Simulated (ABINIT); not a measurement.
**WC: single point with PBEsol**

WC:

```xyz
2
Lattice="0.0000 2.1927 2.1927 2.1927 0.0000 2.1927 2.1927 2.1927 0.0000" Properties=species:S:1:pos:R:3 pbc="T T T"
W     0.0000    0.0000    0.0000
C     2.1927    2.1927    2.1927
```

Measurements of this composition are mostly on another form, of space group No. 187.

```yaml
Program: ABINIT 10.8.3 (patched build)
Task: single point
Functional: PBEsol
Potentials_or_basis: PseudoDojo NC SR PBEsol v0.4.1 standard
Cutoff: 1007 eV
k_mesh: 8 × 8 × 8
Occupations: fermi-dirac, width 0.05 eV
Spin: no spin polarisation
```

| Quantity | Value |
| --- | --- |
| Pressure | -9.6 GPa |
| Band gap on the k mesh | none (metal or under the smearing width) |
| Valence electrons inside the program's atomic spheres | W 10.15; C 4.08 |

Levels at points of the mesh, in eV from the Fermi level:
```csv
k point,band 6,band 7,band 8,band 9,band 10,band 11,band 12,band 13
"(0.00, 0.00, 0.00)",-2.88,-2.88,-2.88,-1.15,-1.15,-1.15,-1.09,-1.09
"(0.50, 0.00, 0.00)",-9.94,-6.71,-6.71,0.92,0.92,2.19,4.78,8.67
"(0.50, 0.50, 0.00)",-5.91,-5.71,-2.60,-2.60,0.73,2.15,2.15,5.29
```

Run time: 14 s on 1 thread of Intel(R) Xeon(R) 6975P-C (Granite Rapids), on a shared host, peak memory 0.07 GiB.

Spin-orbit coupling is left out, which matters for the levels of W.
